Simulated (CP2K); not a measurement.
# PBE0/TZV2P-MOLOPT-PBE0-GTH (core potential) run of CBr2F2 (dibromodifluoromethane), part 2 of 2

CP2K 2026.2. Earlier steps stand in the parts before.

### Step 3. The distorted shape

File molecule.xyz:

```xyz
5

F     -1.211965    -0.640661     0.990470
C     -0.236765    -0.614861     0.095070
F      0.673235    -1.508661     0.450770
Br    -0.950865    -1.088461    -1.637930
Br     0.810000     1.669900     0.077000
```

File molecule.inp:

```
&GLOBAL
 PROJECT molecule
 RUN_TYPE ENERGY
 PRINT_LEVEL MEDIUM
&END GLOBAL

&FORCE_EVAL
 METHOD QUICKSTEP
 &DFT
  BASIS_SET_FILE_NAME BASIS_MOLOPT_UZH
  BASIS_SET_FILE_NAME BASIS_ADMM_UZH
  POTENTIAL_FILE_NAME POTENTIAL_UZH
  CHARGE 0
  MULTIPLICITY 1
  ! Quickstep
  &QS
   METHOD GPW
   EPS_DEFAULT 1.0E-10
  &END QS
  &MGRID
   CUTOFF 400
   REL_CUTOFF 50
   NGRIDS 4
  &END MGRID
  ! no periodic images
  &POISSON
   PERIODIC NONE
   POISSON_SOLVER MULTIPOLE
  &END POISSON
  &SCF
   SCF_GUESS ATOMIC
   EPS_SCF 1.0E-06
   MAX_SCF 100
   ADDED_MOS 10
   &DIAGONALIZATION
    ALGORITHM STANDARD
   &END DIAGONALIZATION
   &MIXING
    METHOD DIRECT_P_MIXING
    ALPHA 0.4
   &END MIXING
  &END SCF
  ! functional
  &XC
   &XC_FUNCTIONAL
    &PBE
     SCALE_X 0.75
     SCALE_C 1.0
    &END PBE
   &END XC_FUNCTIONAL
   &HF
    FRACTION 0.25
    &SCREENING
     EPS_SCHWARZ 1.0E-09
     SCREEN_ON_INITIAL_P F
    &END SCREENING
    &INTERACTION_POTENTIAL
     POTENTIAL_TYPE COULOMB
    &END INTERACTION_POTENTIAL
    &MEMORY
     MAX_MEMORY 1050
    &END MEMORY
   &END HF
  &END XC
  &AUXILIARY_DENSITY_MATRIX_METHOD
   ADMM_TYPE ADMMS
   EXCH_CORRECTION_FUNC PBEX
  &END AUXILIARY_DENSITY_MATRIX_METHOD
  ! extra output
  &PRINT
   &MOMENTS
    PERIODIC F
    REFERENCE COM
    MAX_MOMENT 1
   &END MOMENTS
   &MO ON
    ENERGIES T
    OCCUPATION_NUMBERS T
    NDIGITS 6
    &EACH
     QS_SCF 0
    &END EACH
    ADD_LAST NUMERIC
   &END MO
   &HIRSHFELD OFF
   &END HIRSHFELD
  &END PRINT
 &END DFT
 &SUBSYS
  ! box in angstrom
  &CELL
   ABC [angstrom] 9 10.2 9.6
   PERIODIC NONE
  &END CELL
  &TOPOLOGY
   COORD_FILE_NAME molecule.xyz
   COORD_FILE_FORMAT XYZ
   &CENTER_COORDINATES
   &END CENTER_COORDINATES
  &END TOPOLOGY
  &KIND F
   BASIS_SET ORB TZV2P-MOLOPT-PBE0-GTH-q7
   BASIS_SET AUX_FIT admm-tzp-q7
   POTENTIAL GTH-PBE0-q7
  &END KIND
  &KIND C
   BASIS_SET ORB TZV2P-MOLOPT-PBE0-GTH-q4
   BASIS_SET AUX_FIT admm-tzp-q4
   POTENTIAL GTH-PBE0-q4
  &END KIND
  &KIND Br
   BASIS_SET ORB TZV2P-MOLOPT-PBE0-GTH-q7
   BASIS_SET AUX_FIT admm-tzp-q7
   POTENTIAL GTH-PBE0-q7
  &END KIND
 &END SUBSYS
&END FORCE_EVAL
```

The run is started by

```sh
$ OMP_NUM_THREADS=1 cp2k.psmp -i molecule.inp -o molecule.out
```

What it wrote:

```text
CP2K| version string:                                       CP2K version 2026.2
 CP2K| Input file name                                              molecule.inp

 GLOBAL| Basis set file name                                    BASIS_MOLOPT_UZH
 GLOBAL| Potential file name                                       POTENTIAL_UZH
 GLOBAL| Coordinate file name                                       molecule.xyz
 GLOBAL| Method name                                                        CP2K
 GLOBAL| Project name                                                   molecule
 GLOBAL| Run type                                                         ENERGY
 GLOBAL| FFT library                                                       FFTW3
 GLOBAL| Diagonalization library                                       ScaLAPACK
 GLOBAL| Global print level                                               MEDIUM
 GLOBAL| Total number of message passing processes                             1
 GLOBAL| Number of threads for this process                                    1
 GLOBAL| CPU model name                                                  UNKNOWN

 CELL| Volume [angstrom^3]:                                           881.280000
 CELL| Vector a [angstrom]:       9.000     0.000     0.000   |a| =     9.000000
 CELL| Vector b [angstrom]:       0.000    10.200     0.000   |b| =    10.200000
 CELL| Vector c [angstrom]:       0.000     0.000     9.600   |c| =     9.600000
 CELL| Angle (b,c), alpha [degree]:                                    90.000000
 CELL| Angle (a,c), beta  [degree]:                                    90.000000
 CELL| Angle (a,b), gamma [degree]:                                    90.000000
 CELL| Numerically orthorhombic:                                             YES
 CELL| Periodicity                                                          NONE

 GENERATE|  Preliminary Number of Bonds generated:                             0
 GENERATE|  Achieved consistency in connectivity generation.

 PW_GRID| Information for grid number                                          1
 PW_GRID| Cutoff [a.u.]                                                     30.6
 PW_GRID| spherical cutoff:                                                   NO
 PW_GRID|   Bounds   1              0      49                Points:          50
 PW_GRID|   Bounds   2              0      49                Points:          50
 PW_GRID|   Bounds   3              0      49                Points:          50
 PW_GRID| Volume element (a.u.^3)  0.4758E-01     Volume (a.u.^3)      5947.1723
 PW_GRID| Grid span                                                    HALFSPACE

 DFT| Spin restricted Kohn-Sham (RKS) calculation                            RKS
 DFT| Multiplicity                                                             1
 DFT| Number of spin states                                                    1
 DFT| Charge                                                                   0
 DFT| Self-interaction correction (SIC)                                       NO
 DFT| Cutoffs: density                                              1.000000E-10
 DFT|          gradient                                             1.000000E-10
 DFT|          tau                                                  1.000000E-10
 DFT|          cutoff_smoothing_range                               0.000000E+00
 DFT| XC density smoothing                                                  NONE
 DFT| XC derivatives                                                          PW

 FUNCTIONAL| PBE:

 QS| Method:                                                                 GPW
 QS| Density plane wave grid type                        NON-SPHERICAL FULLSPACE
 QS| Number of grid levels:                                                    4
 QS| Density cutoff [a.u.]:                                                200.0
 QS| Multi grid cutoff [a.u.]: 1) grid level                               200.0
 QS|                           2) grid level                                66.7
 QS|                           3) grid level                                22.2
 QS|                           4) grid level                                 7.4
 QS| Grid level progression factor:                                          3.0
 QS| Relative density cutoff [a.u.]:                                        25.0
 QS| Interaction thresholds: eps_pgf_orb:                                1.0E-05
 QS|                         eps_filter_matrix:                          0.0E+00
 QS|                         eps_core_charge:                            1.0E-12
 QS|                         eps_rho_gspace:                             1.0E-10
 QS|                         eps_rho_rspace:                             1.0E-10
 QS|                         eps_gvg_rspace:                             1.0E-05
 QS|                         eps_ppl:                                    1.0E-02
 QS|                         eps_ppnl:                                   1.0E-07

 ADMM| Specific ADMM type specified                                        ADMMS
 ADMM| Density matrix purification method                                   NONE
 ADMM| Orbital projection with charge constrain
 ADMM| Use Merlot (2014) scaling model
 ADMM| eps_filter                                                0.000000000
 ADMM| Exchange functional in correction term                               PBEX

 ATOMIC KIND INFORMATION

  1. Atomic kind: F                                     Number of atoms:       2

     Orbital Basis Set                                  TZV2P-MOLOPT-PBE0-GTH-q7

[... 177 lines left out ...]
  Step     Update method      Time    Convergence         Total energy    Change
[... 1 line left out ...]
  Decoupling Energy:                                               0.0006367729
[... 2 lines left out ...]
  Decoupling Energy:                                               0.0002873830
[... 1 line left out ...]
  Decoupling Energy:                                               0.0001662958
[... 1 line left out ...]
  Decoupling Energy:                                               0.0001687398
[... 1 line left out ...]
  Decoupling Energy:                                               0.0001840707
[... 1 line left out ...]
  Decoupling Energy:                                               0.0001719818
[... 1 line left out ...]
  Decoupling Energy:                                               0.0001678166
[... 1 line left out ...]
  Decoupling Energy:                                               0.0001711760
[... 1 line left out ...]
  Decoupling Energy:                                               0.0001739645
[... 1 line left out ...]
  Decoupling Energy:                                               0.0001693236
[... 1 line left out ...]
  Decoupling Energy:                                               0.0001717387
[... 1 line left out ...]
  Decoupling Energy:                                               0.0001714004
[... 1 line left out ...]
  Decoupling Energy:                                               0.0001714704
[... 1 line left out ...]
  Decoupling Energy:                                               0.0001714763
[... 1 line left out ...]
  Decoupling Energy:                                               0.0001714619
[... 1 line left out ...]
  Decoupling Energy:                                               0.0001714617
[... 1 line left out ...]
  Decoupling Energy:                                               0.0001714660
[... 1 line left out ...]
  Decoupling Energy:                                               0.0001714650
[... 2 lines left out ...]
  *** SCF run converged in    18 steps ***

  Electronic density on regular grids:        -32.0000000356       -0.0000000356
  Core density on regular grids:               31.9999999974       -0.0000000026
  Total charge density on r-space grids:       -0.0000000382
  Total charge density g-space grids:          -0.0000000382

  Overlap energy of the core charge distribution:               0.00000001559524
  Self energy of the core charge distribution:               -200.98555095052862
  Core Hamiltonian energy:                                     52.53310481860971
  Hartree energy:                                              83.53940045607284
  Exchange-correlation energy:                                -12.36167114221378
  Hartree-Fock Exchange energy:                                -3.67284513831989

  Total energy:                                               -80.94756194078451

 MO| EIGENVALUES AND OCCUPATION NUMBERS
 MO|
 MO|  Index      Eigenvalue [a.u.]        Eigenvalue [eV]             Occupation
 MO|      1              -1.392016             -37.878676               2.000000
 MO|      2              -1.326443             -36.094349               2.000000
 MO|      3              -0.893115             -24.302894               2.000000
[... 22 lines of this table left out ...]
 MO|     26               0.325977               8.870276               0.000000
 MO| Sum:                                                              32.000000
 MO| E(Fermi):           -0.305033 a.u.         -8.300358 eV
 MO| Band gap:            0.150198 a.u.          4.087105 eV

 !-----------------------------------------------------------------------------!
                     Mulliken Population Analysis

 #  Atom  Element  Kind  Atomic population                           Net charge
       1     F        1          7.099153                             -0.099153
       2     C        2          3.664913                              0.335087
       3     F        1          7.099673                             -0.099673
       4     Br       3          6.980729                              0.019271
       5     Br       3          7.155532                             -0.155532
 # Total charge                             32.000000                 -0.000000

 !-----------------------------------------------------------------------------!

 ELECTRIC/MAGNETIC MOMENTS
  Reference Point [Bohr]              8.66439906      9.46940922      8.81599781
  Charges
    Electronic=    -32.00000000    Core=    32.00000000    Total=    -0.00000000
  Dipoles are based on the traditional operator.
  Dipole moment [Debye]
    X= -0.9191812E+00 Y= -0.1547304E+01 Z= -0.6873018E+00  Total=      1.9265064

 ENERGY| Total FORCE_EVAL ( QS ) energy [hartree]            -80.947561940784510

 MEMORY| Estimated peak process memory [MiB]                                 925

 -------------------------------------------------------------------------------
 ----                             MULTIGRID INFO                            ----
 -------------------------------------------------------------------------------
 count for grid        1:          31963          cutoff [a.u.]          200.00
 count for grid        2:          22589          cutoff [a.u.]           66.67
 count for grid        3:          11581          cutoff [a.u.]           22.22
 count for grid        4:           2148          cutoff [a.u.]            7.41
 total gridlevel count  :          68281

 -------------------------------------------------------------------------------
 -                                                                             -
 -                                T I M I N G                                  -
 -                                                                             -
 -------------------------------------------------------------------------------
 SUBROUTINE                       CALLS  ASD         SELF TIME        TOTAL TIME
                                MAXIMUM       AVERAGE  MAXIMUM  AVERAGE  MAXIMUM
 CP2K                                 1  1.0    0.067    0.067   35.587   35.587
 qs_energies                          1  2.0    0.000    0.000   34.978   34.978
 scf_env_do_scf                       1  3.0    0.000    0.000   34.698   34.698
 scf_env_do_scf_inner_loop           18  4.0    0.002    0.002   34.698   34.698
 qs_ks_update_qs_env                 18  5.0    0.000    0.000   32.443   32.443
 rebuild_ks_matrix                   18  6.0    0.000    0.000   32.441   32.441
 qs_ks_build_kohn_sham_matrix        18  7.0    0.003    0.003   32.441   32.441
 qs_vxc_create                       36  8.0    0.001    0.001   22.858   22.858
 xc_vxc_pw_create                    36  9.0    0.307    0.307   22.857   22.857
 fft_wrap_pw1pw2                    600 10.8    0.014    0.014   16.043   16.043
 fft_wrap_pw1pw2_200                381 12.2    0.155    0.155   15.467   15.467
 xc_rho_set_and_dset_create          36 10.0    0.196    0.196   15.208   15.208
 xc_functional_eval                  36 11.0    0.000    0.000   10.990   10.990
 pbe_lda_eval                        36 12.0   10.990   10.990   10.990   10.990
 xc_pw_derive                       216 11.0    0.002    0.002    9.816    9.816
 -------------------------------------------------------------------------------

 -------------------------------------------------------------------------------
```

Run time: 36 s. Hardware: 1 thread of Arm Neoverse V2, shared host; peak memory 0.9 GiB.

### Step 4. Results

The summary covers parts 1 to 2.

Level: PBE0/TZV2P-MOLOPT-PBE0-GTH (core potential).

| quantity | value |
| --- | --- |
| first shape: total energy | -80.99666 Eh |
| first shape: dipole moment | 0.46 D |
| first shape: HOMO energy | -8.56 eV |
| first shape: LUMO energy | -1.66 eV |
| first shape: HOMO–LUMO gap | 6.91 eV |
| distorted shape: total energy | -80.94756 Eh |
| distorted shape: dipole moment | 1.93 D |
| distorted shape: HOMO energy | -8.30 eV |
| distorted shape: LUMO energy | -4.21 eV |
| distorted shape: HOMO–LUMO gap | 4.09 eV |
| energy change with the C2–Br5 bond stretched from 1.933 to 2.513 Å | 1.336 eV |

With the C2–Br5 bond stretched from 1.933 to 2.513 Å the energy rises by 1.34 eV (129 kJ/mol). Experiment gives 0.66 D for the dipole moment (NIST CCCBDB), so the computed value is 0.20 D (30 %) too low.
